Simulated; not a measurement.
# B2W: structure and electronic properties, part 3 of 3

Aim: for B2W, relax cell and atoms.

DFT r2SCAN, scalar-relativistic, plane waves, PAW. Earlier steps stand in the parts before.

**4. The relaxation**

Contents of input.yaml:

```yaml
crystal:
  lattice:
    - [3.0077483264, 0.0, 0.0]
    - [-1.5038741632, 2.6047864588, 0.0]
    - [0.0, 0.0, 13.9851777786]
  atoms:
    - { symbol: B, position: [0.3333333333, 0.6666666667, 0.9768614299] }
    - { symbol: B, position: [0.6666666667, 0.3333333333, 0.4768614299] }
    - { symbol: B, position: [0.3333333333, 0.6666666667, 0.5231385701] }
    - { symbol: B, position: [0.6666666667, 0.3333333333, 0.0231385701] }
    - { symbol: B, position: [0.3333333333, 0.6666666667, 0.75] }
    - { symbol: B, position: [0.6666666667, 0.3333333333, 0.25] }
    - { symbol: B, position: [0.0, 0.0, 0.25] }
    - { symbol: B, position: [0.0, 0.0, 0.75] }
    - { symbol: W, position: [0.3333333333, 0.6666666667, 0.1353530661] }
    - { symbol: W, position: [0.6666666667, 0.3333333333, 0.6353530661] }
    - { symbol: W, position: [0.3333333333, 0.6666666667, 0.3646469339] }
    - { symbol: W, position: [0.6666666667, 0.3333333333, 0.8646469339] }
basis:
  ecutwfc: 500
kpoints:
  mp_grid: { grid: [15, 15, 4] }
hamiltonian:
  xc: r2scan
scf:
  occupations: { method: gaussian, width: 0.1 }
output:
  forces: true
  stress: true
  eigenvalues: true
relax:
  adjacent_minimum: "off"
  f_tol: 0.005
  max_steps: 80
  cell: { stress_tol: 0.05 }
```

Started as:

```bash
$ dft run input.yaml --threads 4 --pin off --max-ram 10240MiB --backend cpu --events-out ev --progress --plain --runs-dir out
```

The log of the run:

```text
Warning: RAYON_NUM_THREADS=4 ignored (pool sized by the plan → 4); use --threads N
Engine: dft, x86_64-unknown-linux-gnu
Pseudopotentials: kind: paw
Pseudopotential: B, paw, valence charge 3, recommended cutoff 500 eV (meta_gga), B.paw
Pseudopotential: W, paw, valence charge 14, recommended cutoff 500 eV (meta_gga), W.paw
Functional definition: r2SCAN
  parameter k0 = 0.174
  parameter k1 = 0.065
  parameter a1 = 4.9479
  exchange = r2scan_x(k0 = k0, k1 = k1, a1 = a1)
  correlation = r2scan_c
Crystal: 12 atoms, lattice volume = 109.567 Å³
Basis set: ecut = 500 eV, 2835 PW (Γ), exchange–correlation on 96×96×432 points (64 copies of the dense FFT grid, shifted against one another)
Bands: 52, of which v1, the nominal top of the filled ones, is band 40 counted from 1 (39 counted from 0)
Symmetry: 24 space group operations
Space group: P63/mmc (ITA 194), of the structure as read, at distance tolerance 4.8e-5 Å
k-points: 81 of 900
Non-local potential: B, projectors of the file, l = 0: 2, l = 1: 2, l = 2: 1
Non-local potential: W, projectors of the file, l = 0: 3, l = 1: 2, l = 2: 2, l = 3: 1
PAW form: soft (Blöchl's): semilocal exchange-correlation on the pseudo side does not see the compensation charge
PAW frozen core: B, regenerated for the run's functional (the file was generated under x = pbe(κ = 0.804, μ = 0.2195149727645171), c = pbe(β = 0.06672455060314922))
PAW frozen core: W, regenerated for the run's functional (the file was generated under x = pbe(κ = 0.804, μ = 0.2195149727645171), c = pbe(β = 0.06672455060314922))
PAW one-centre angular grid: B, 302 points (default); XC on 160 Gauss nodes
PAW one-centre angular grid: W, 590 points (default); XC on 160 Gauss nodes
Initial density: superposition of atomic densities (neutral atoms: chi_scale 0, normalization atom), corrected by the library's trained network
Initial wavefunctions: pseudopotential atomic-orbital guess
Functional: x = r2scan, c = r2scan; τ floored in thin density (d = 2e-4 eV/Å³)
SCF iter   1: F=—  HF=-42845.440022 eV  |F-HF|=—  |Δ(HF+E_count)|=         —  Δρ=1.34e-2  dr2=4.05e-1  dr2_τ=1.24e0  ethr=1.77e-3  ⟨swp⟩=6.5  Hψ=17585  notcnv=0  defer=7
preconditioner: auto → Kerker (q_TF=auto, 2.589 Å⁻¹)  [metal: Δε(μ)=0.017 eV  Ē_g=9.160 eV  σ=0.100 eV  W_gap=0.10  n_scr=40 (ndim 8)  ℏωp=24.6 eV  f_vac=0.000  D(μ)=1.94/eV (n_scr^D=6)]
SCF iter   2: F=—  HF=-42845.668416 eV  |F-HF|=—  |Δ(HF+E_count)|=   2.28e-1  Δρ=6.72e-3  dr2=1.11e-1  dr2_τ=3.38e-3  ethr=5.06e-4  ⟨swp⟩=2.0  Hψ=7422  notcnv=0  defer=350
SCF iter   3: F=—  HF=-42845.659145 eV  |F-HF|=—  |Δ(HF+E_count)|=   9.27e-3  Δρ=1.68e-3  dr2=1.01e-2  dr2_τ=4.58e-4  ethr=1.38e-4  ⟨swp⟩=2.0  Hψ=5420  notcnv=0  defer=350
SCF iter   4: F=—  HF=-42845.658447 eV  |F-HF|=—  |Δ(HF+E_count)|=   6.98e-4  Δρ=3.94e-4  dr2=3.83e-4  dr2_τ=1.02e-5  ethr=1.26e-5  ⟨swp⟩=2.0  Hψ=5247  notcnv=0  defer=350
SCF iter   5: F=—  HF=-42845.658495 eV  |F-HF|=—  |Δ(HF+E_count)|=   4.74e-5  Δρ=1.08e-4  dr2=1.23e-5  dr2_τ=5.40e-7  ethr=4.78e-7  ⟨swp⟩=2.0  Hψ=6180  notcnv=0  defer=350
SCF iter   6: F=—  HF=-42845.658501 eV  |F-HF|=—  |Δ(HF+E_count)|=   6.15e-6  Δρ=2.30e-5  dr2=6.12e-7  dr2_τ=2.46e-8  ethr=1.54e-8  ⟨swp⟩=2.0  Hψ=6412  notcnv=0  defer=350
SCF iter   7: F=-42845.658501 eV  HF=-42845.658501 eV  |F-HF|=4.34e-9  |Δ(HF+E_count)|=   2.96e-7  Δρ=4.99e-6  dr2=3.21e-8  dr2_τ=1.62e-9  ethr=1.25e-10  ⟨swp⟩=11.7  Hψ=20786  notcnv=0
SCF 1 converged in 7 iterations: F = -42845.658501 eV  dr2 = 3.21e-8
relax step   1: F+E_penalty+E_count = -42845.65850137 eV  Δ(F+E_penalty+E_count) = +0.000e0 eV  max|allowed force component| = 1.309e-2 eV/Å  Δτ_max = 0.0000 Å  P = -0.033 GPa  Ω = 109.567 Å³  (7 SCF iters, dr2 threshold 1.00e-7 eV, accepted)
Crystal: 12 atoms, lattice volume = 109.551 Å³
Initial density: handed on by an earlier stage of this run
Initial wavefunctions: those handed on with the density
iter 1 solved again at ethr=3.45e-7 eV; its pass at ethr=3.10e-3 eV (dr2=2.76e-4 eV) is discarded
SCF iter   1: F=—  HF=-42845.658613 eV  |F-HF|=—  |Δ(HF+E_count)|=         —  Δρ=4.39e-4  dr2=2.65e-4  dr2_τ=1.07e-3  ethr=3.45e-7  ⟨swp⟩=3.0  Hψ=18797  notcnv=0
preconditioner: auto → Kerker (q_TF=auto, 2.589 Å⁻¹)  [metal: Δε(μ)=0.058 eV  Ē_g=9.238 eV  σ=0.100 eV  W_gap=0.32  n_scr=40 (ndim 8)  ℏωp=24.6 eV  f_vac=0.000  D(μ)=1.95/eV (n_scr^D=6)]
SCF iter   2: F=—  HF=-42845.658946 eV  |F-HF|=—  |Δ(HF+E_count)|=   3.33e-4  Δρ=1.95e-4  dr2=5.36e-5  dr2_τ=2.81e-6  ethr=3.31e-7  ⟨swp⟩=2.0  Hψ=6922  notcnv=0
SCF iter   3: F=—  HF=-42845.658943 eV  |F-HF|=—  |Δ(HF+E_count)|=   3.33e-6  Δρ=6.54e-5  dr2=8.25e-6  dr2_τ=3.35e-7  ethr=6.70e-8  ⟨swp⟩=1.4  Hψ=4528  notcnv=0
SCF iter   4: F=-42845.658942 eV  HF=-42845.658942 eV  |F-HF|=9.23e-8  |Δ(HF+E_count)|=   1.02e-6  Δρ=1.59e-5  dr2=3.58e-7  dr2_τ=2.08e-8  ethr=1.35e-9  ⟨swp⟩=4.9  Hψ=18973  notcnv=0
SCF 2 converged in 4 iterations: F = -42845.658942 eV  dr2 = 3.58e-7
relax step   2: F+E_penalty+E_count = -42845.65894163 eV  Δ(F+E_penalty+E_count) = -4.403e-4 eV  max|allowed force component| = 2.350e-2 eV/Å  Δτ_max = 0.0011 Å  P = +0.102 GPa  Ω = 109.551 Å³  energy of the carried Pulay correction = +6.582e-6 eV  (4 SCF iters, dr2 threshold 1.08e-6 eV, accepted)
Crystal: 12 atoms, lattice volume = 109.570 Å³
iter 1 solved again at ethr=2.10e-8 eV; its pass at ethr=3.10e-3 eV (dr2=1.68e-5 eV) is discarded
SCF iter   1: F=—  HF=-42845.658979 eV  |F-HF|=—  |Δ(HF+E_count)|=         —  Δρ=8.14e-5  dr2=1.52e-5  dr2_τ=6.65e-5  ethr=2.10e-8  ⟨swp⟩=2.3  Hψ=17998  notcnv=0
preconditioner: auto → Kerker (q_TF=auto, 2.589 Å⁻¹)  [metal: Δε(μ)=0.052 eV  Ē_g=9.237 eV  σ=0.100 eV  W_gap=0.29  n_scr=40 (ndim 8)  ℏωp=24.6 eV  f_vac=0.000  D(μ)=1.96/eV (n_scr^D=6)]
SCF iter   2: F=—  HF=-42845.659001 eV  |F-HF|=—  |Δ(HF+E_count)|=   2.20e-5  Δρ=4.88e-5  dr2=6.42e-6  dr2_τ=3.95e-8  ethr=1.90e-8  ⟨swp⟩=2.0  Hψ=6977  notcnv=0
SCF iter   3: F=-42845.659000 eV  HF=-42845.659000 eV  |F-HF|=1.20e-7  |Δ(HF+E_count)|=   9.53e-7  Δρ=1.35e-5  dr2=2.28e-7  dr2_τ=6.91e-8  ethr=3.32e-10  ⟨swp⟩=4.8  Hψ=19595  notcnv=0
SCF 3 converged in 3 iterations: F = -42845.659000 eV  dr2 = 2.28e-7
relax step   3: F+E_penalty+E_count = -42845.65899993 eV  Δ(F+E_penalty+E_count) = -5.830e-5 eV  max|allowed force component| = 7.245e-3 eV/Å  Δτ_max = 0.0003 Å  P = +0.024 GPa  Ω = 109.570 Å³  energy of the carried Pulay correction = -1.055e-6 eV  (3 SCF iters, dr2 threshold 2.66e-7 eV, accepted)
Crystal: 12 atoms, lattice volume = 109.576 Å³
iter 1 solved again at ethr=9.23e-9 eV; its pass at ethr=3.10e-3 eV (dr2=7.38e-6 eV) is discarded
SCF iter   1: F=—  HF=-42845.658997 eV  |F-HF|=—  |Δ(HF+E_count)|=         —  Δρ=4.32e-5  dr2=6.37e-6  dr2_τ=3.22e-5  ethr=9.23e-9  ⟨swp⟩=2.0  Hψ=15333  notcnv=0
preconditioner: auto → Kerker (q_TF=auto, 2.589 Å⁻¹)  [metal: Δε(μ)=0.051 eV  Ē_g=9.237 eV  σ=0.100 eV  W_gap=0.28  n_scr=40 (ndim 8)  ℏωp=24.6 eV  f_vac=0.000  D(μ)=1.96/eV (n_scr^D=6)]
SCF iter   2: F=—  HF=-42845.659006 eV  |F-HF|=—  |Δ(HF+E_count)|=   8.98e-6  Δρ=2.76e-5  dr2=2.62e-6  dr2_τ=1.43e-8  ethr=7.97e-9  ⟨swp⟩=2.1  Hψ=7008  notcnv=0
SCF iter   3: F=—  HF=-42845.659006 eV  |F-HF|=—  |Δ(HF+E_count)|=   3.81e-7  Δρ=6.61e-6  dr2=4.83e-8  dr2_τ=9.39e-9  ethr=3.28e-9  ⟨swp⟩=2.0  Hψ=5865  notcnv=0
SCF iter   4: F=—  HF=-42845.659006 eV  |F-HF|=—  |Δ(HF+E_count)|=   1.70e-9  Δρ=3.08e-6  dr2=1.27e-8  dr2_τ=7.08e-10  ethr=8.37e-12  ⟨swp⟩=5.3  Hψ=16101  notcnv=0
SCF iter   5: F=-42845.659006 eV  HF=-42845.659006 eV  |F-HF|=3.20e-10  |Δ(HF+E_count)|=  6.40e-10  Δρ=1.13e-6  dr2=1.53e-9  dr2_τ=1.16e-10  ethr=8.37e-12  ⟨swp⟩=4.0  Hψ=12912  notcnv=0
SCF 4 converged in 5 iterations: F = -42845.659006 eV  dr2 = 1.53e-9
relax step   4: F+E_penalty+E_count = -42845.65900585 eV  Δ(F+E_penalty+E_count) = -5.920e-6 eV  max|allowed force component| = 2.821e-3 eV/Å  Δτ_max = 0.0002 Å  P = +0.003 GPa  Ω = 109.576 Å³  energy of the carried Pulay correction = -3.438e-6 eV  (5 SCF iters, dr2 threshold 6.69e-9 eV, accepted)
Initial wavefunctions: pseudopotential atomic-orbital guess (no wavefunctions were taken with the density)
iter 1 solved again at ethr=5.22e-8 eV; its pass at ethr=3.10e-3 eV (dr2=4.18e-5 eV) is discarded
SCF iter   1: F=—  HF=-42845.659006 eV  |F-HF|=—  |Δ(HF+E_count)|=         —  Δρ=1.23e-5  dr2=5.50e-9  dr2_τ=1.98e-8  ethr=5.22e-8  ⟨swp⟩=4.0  Hψ=30772  notcnv=0
eigensolver tolerance schedule: the retry pair's looser diagonalisation over-reported the residual by 7594.74 of it (diagonalisation noise at 0.15 of the residual, at the tolerance the schedule requests for it); recorded, not acted on — ethr = c·dr2/N_el stays at c = 1.0e-1
SCF iter   2: F=—  HF=-42845.659009 eV  |F-HF|=—  |Δ(HF+E_count)|=   2.98e-6  Δρ=6.30e-6  dr2=1.96e-9  dr2_τ=8.86e-9  ethr=6.88e-12  ⟨swp⟩=3.7  Hψ=9924  notcnv=0
SCF iter   3: F=—  HF=-42845.659009 eV  |F-HF|=—  |Δ(HF+E_count)|=   1.93e-7  Δρ=3.38e-7  dr2=1.62e-10  dr2_τ=5.96e-11  ethr=2.45e-12  ⟨swp⟩=2.0  Hψ=6151  notcnv=0
SCF iter   4: F=-42845.659009 eV  HF=-42845.659009 eV  |F-HF|=0.00e0  |Δ(HF+E_count)|=  2.26e-10  Δρ=1.38e-7  dr2=3.72e-11  dr2_τ=3.01e-12  ethr=1.00e-12  ⟨swp⟩=6.7  Hψ=15566  notcnv=0
SCF 5 converged in 4 iterations: F = -42845.659009 eV  dr2 = 3.72e-11
relax step   5: F+E_penalty+E_count = -42845.65900925 eV  Δ(F+E_penalty+E_count) = -3.400e-6 eV  max|allowed force component| = 2.828e-3 eV/Å  Δτ_max = 0.0000 Å  P = +0.003 GPa  Ω = 109.576 Å³  stress off target by 8.97e-3 GPa  SCF on the basis re-selected at this cell (its energy is not comparable with the rows above)  (4 SCF iters)
basis re-selected at this cell: Δ(F+E_penalty+E_count) = -3.400e-6 eV, ΔP = -0.000 GPa vs the last step (what re-selecting the basis moved, of the pressure what is left beyond the Pulay correction that the steps carried, after the strain that the cell walked since its last selection, with what the two solves' SCF thresholds leave and, on support functions, any second-order correction that the steps lacked; it is no measure of the basis error at this ecutwfc). This SCF's stress stands 8.97e-3 GPa from its target on what of the cell is left free (relax.cell.stress_tol is 5.00e-2 GPa) and its largest allowed force component is 2.83e-3 eV/Å (relax.f_tol is 5.00e-3 eV/Å): within both
SCF converged after 4 iterations
Free energy (F): -42845.659009 eV
Harris-Foulkes:  -42845.659009 eV  (|F-HF|=0.00e0)
Internal energy: -42845.649234 eV  (E = F + TS)
E sigma→0 (E₀):  -42845.654122 eV
Entropy (-TS):   -0.009775 eV (-0.815 meV/atom)
Fermi energy:    19.126816 eV
--- Per-component energies (eV) ---
  E_band       = -355.486780
  E_kinetic    = 2216.986457
  E_local      = -3152.901386  (includes V_loc(G=0)·N_el)
  E_nonlocal   = 90.831016
  E_hartree    = 1180.244911
  E_xc         = -1256.309619
  E_vxc        = -1383.076881  (∫ρ·V_xc dr)
  E_paw        = -35014.649163  (= ΣΔE_a)
  E_vpaw       = -557.786526  (= ΣTr[D̂ρ^β])
  E_aug_tail   = -0.000209  (compensation charges beyond the density's cutoff)
  E_vtau       = 69.971044  (kinetic-family band-sum trace: ∫τ·v_τ [+ j·A + Jᵃ·Aᵃ] dr)
  E_ewald      = -6907.351912
  E_core_change = -2.499332  (= ΣΔE_core)
  E_smearing   = -0.009775  (= −TS)
  E_closure    = 0.000000  (closes the sum)
  Σ components = -42845.659009   (vs F -42845.659009, Δ=0.00e0)
--- Forces (eV/Å), atoms counted from 1 ---
  atom   1  B     -0.00000000     0.00000000    -0.00282762
  atom   2  B     -0.00000000     0.00000000    -0.00282762
  atom   3  B      0.00000000     0.00000000     0.00282762
  atom   4  B     -0.00000000    -0.00000000     0.00282762
  atom   5  B     -0.00000000     0.00000000     0.00000000
  atom   6  B     -0.00000000     0.00000000    -0.00000000
  atom   7  B      0.00000000     0.00000000     0.00000000
  atom   8  B      0.00000000     0.00000000    -0.00000000
  atom   9  W     -0.00000000    -0.00000000     0.00022364
  atom  10  W      0.00000000     0.00000000     0.00022364
  atom  11  W      0.00000000    -0.00000000    -0.00022364
  atom  12  W      0.00000000     0.00000000    -0.00022364
  max |Σ_I F_I| component: 8.44e-17 eV/Å
--- Stress (GPa, compression-positive) ---
        0.008291       0.000000       0.000000
        0.000000       0.008291      -0.000000
        0.000000      -0.000000      -0.008968
  P = ⅓ Tr σ = 0.0025 GPa (0.025 kbar)
--- Band table (eV; the first three rows and the last of 81) ---
  k-point 0: bands = ["-57.3813", "-57.3812", "-57.3763", "-57.3761", "-21.3162", "-21.2972", "-21.1634", "-21.1437", "-20.7615", "-20.7615", "-20.7602", "-20.7602", "-20.7484", "-20.7484", "-20.7472", "-20.7472", "2.8332", "3.1363", "5.2229", "6.2156", "8.4008", "9.9474", "11.7090", "12.9395", "14.4097", "14.4097", "14.4600", "14.4600", "14.8552", "15.3033", "16.4984", "16.4984", "16.6020", "16.6020", "17.1190", "17.1190", "17.3152", "17.5461", "17.5461", "17.6929", "18.4286", "18.4286", "19.6165", "19.6165", "19.9151", "19.9151", "20.1199", "20.1199", "21.8252", "21.8252", "23.0209", "23.0209"]
  k-point 1: bands = ["-57.3813", "-57.3812", "-57.3762", "-57.3761", "-21.3137", "-21.3004", "-21.1601", "-21.1463", "-20.7613", "-20.7613", "-20.7604", "-20.7604", "-20.7482", "-20.7482", "-20.7473", "-20.7473", "2.8703", "3.0825", "5.3516", "6.0368", "8.6291", "9.6789", "11.9471", "12.7841", "14.4171", "14.4171", "14.4528", "14.4528", "14.9318", "15.2441", "16.4982", "16.4982", "16.5655", "16.5655", "17.2040", "17.2040", "17.3711", "17.5067", "17.5067", "17.6373", "18.5120", "18.5120", "19.2330", "19.2330", "20.1800", "20.1800", "20.1811", "20.1811", "21.9431", "21.9431", "22.7960", "22.7960"]
  k-point 2: bands = ["-57.3813", "-57.3813", "-57.3762", "-57.3762", "-21.3073", "-21.3073", "-21.1529", "-21.1529", "-20.7609", "-20.7609", "-20.7609", "-20.7609", "-20.7478", "-20.7478", "-20.7478", "-20.7478", "2.9684", "2.9684", "5.6726", "5.6726", "9.1396", "9.1396", "12.3982", "12.3982", "14.4350", "14.4350", "14.4350", "14.4350", "15.0960", "15.0960", "16.5157", "16.5157", "16.5157", "16.5157", "17.3739", "17.3739", "17.3739", "17.3739", "17.5044", "17.5044", "18.7921", "18.7921", "18.7921", "18.7921", "20.2717", "20.2717", "20.2717", "20.2717", "22.3226", "22.3226", "22.3226", "22.3226"]
  k-point 80: bands = ["-57.3353", "-57.3353", "-57.3304", "-57.3304", "-21.1956", "-21.1956", "-21.1846", "-21.1846", "-21.1768", "-21.1768", "-21.1713", "-21.1713", "-21.1631", "-21.1631", "-21.0388", "-21.0388", "7.6635", "7.6635", "7.6713", "7.6713", "9.0780", "9.0780", "10.2515", "10.2515", "10.8981", "10.8981", "11.9977", "11.9977", "13.6539", "13.6539", "13.8120", "13.8120", "14.5266", "14.5266", "15.2072", "15.2072", "16.4770", "16.4770", "19.1515", "19.1515", "20.6027", "20.6027", "20.6913", "20.6913", "21.9906", "21.9906", "22.5750", "22.5750", "24.2196", "24.2196", "24.9615", "24.9615"]
--- Relaxed structure (4 steps of the walk, 4 accepted, 1 SCFs on fresh bases) ---
  F+E_penalty+E_count = -42845.65900925 eV   max|allowed force component| = 2.828e-3 eV/Å   (the final SCF, on the basis selected at the relaxed cell)
  cell:  # Å, volume = 109.5763 Å³
    - [3.009924549422864, 0.0, 5.649303278690936e-34]
    - [-1.504962274711432, 2.60667112327463, -3.091920450569901e-20]
    - [2.6267660091454803e-33, -1.6600615007033395e-19, 13.966087454986543]
  atoms:
    - { symbol: B, position: [0.3333333333333333, 0.6666666666666666, 0.9768036066314195] }
    - { symbol: B, position: [0.6666666666666666, 0.3333333333333333, 0.4768036066314195] }
    - { symbol: B, position: [0.3333333333333333, 0.6666666666666666, 0.5231963933685806] }
    - { symbol: B, position: [0.6666666666666666, 0.3333333333333333, 0.02319639336858056] }
    - { symbol: B, position: [0.3333333333333333, 0.6666666666666666, 0.7499999999999999] }
    - { symbol: B, position: [0.6666666666666666, 0.3333333333333333, 0.25] }
    - { symbol: B, position: [4.2129717533470784e-34, 9.358815823506724e-34, 0.25] }
    - { symbol: B, position: [-5.89816045468591e-34, -8.004646331359449e-34, 0.7499999999999999] }
    - { symbol: W, position: [0.3333333333333333, 0.6666666666666666, 0.13547454387975247] }
    - { symbol: W, position: [0.6666666666666666, 0.3333333333333333, 0.6354745438797522] }
    - { symbol: W, position: [0.3333333333333333, 0.6666666666666666, 0.3645254561202475] }
    - { symbol: W, position: [0.6666666666666666, 0.3333333333333333, 0.8645254561202477] }
```

Wall time 2.1 min (4 threads of Intel Xeon at 2.50GHz (Skylake/Cascade Lake), shared host); peak memory 1 GiB.

Relaxation path:

```
step  energy from step 1 (eV/cell)  largest force component (eV/Å)  pressure (GPa)  volume (Å³)
   1                        0.0000                          0.0131           -0.03       109.57
   2                       -0.0004                          0.0235            0.10       109.55
   3                       -0.0005                          0.0072            0.02       109.57
   4                       -0.0005                          0.0028            0.00       109.58
   5                       -0.0005                          0.0028            0.00       109.58
```

Step 1 is the start. Step 5 repeats the geometry before it on a plane-wave basis chosen anew for that cell, so its energy need not be comparable with the rows above.

|  | before | after | change |
| --- | --- | --- | --- |
| a (Å) | 3.008 | 3.010 | +0.1 % |
| b (Å) | 3.008 | 3.010 | +0.1 % |
| c (Å) | 13.985 | 13.966 | -0.1 % |
| volume (Å³/atom) | 9.13 | 9.13 | 0.0 % |
| shortest distance (Å) | 1.737 | 1.738 | +0.1 % |
| space group (0.01 Å) | P6_3/mmc | P6_3/mmc | same |

Forces and stress were held to the start's 24 operations: a distortion of lower symmetry was not tested.

**5. Outcome**

What follows sums up all 3 parts. Changes of volume or cell count from the first structure of part 1.

| quantity | value |
| --- | --- |
| relaxed cell | a = 3.010 Å, b = 3.010 Å, c = 13.966 Å, α = 90.00°, β = 90.00°, γ = 120.00° |
| space group (0.01 Å) | P6_3/mmc (No. 194) |
| volume | 9.13 Å³/atom |
| formation energy (elements from runs with the same settings, not shown) | -0.33 eV/atom |

In words: The cell grew by 2.4 % in volume on relaxing. Spin-orbit coupling is left out for W.
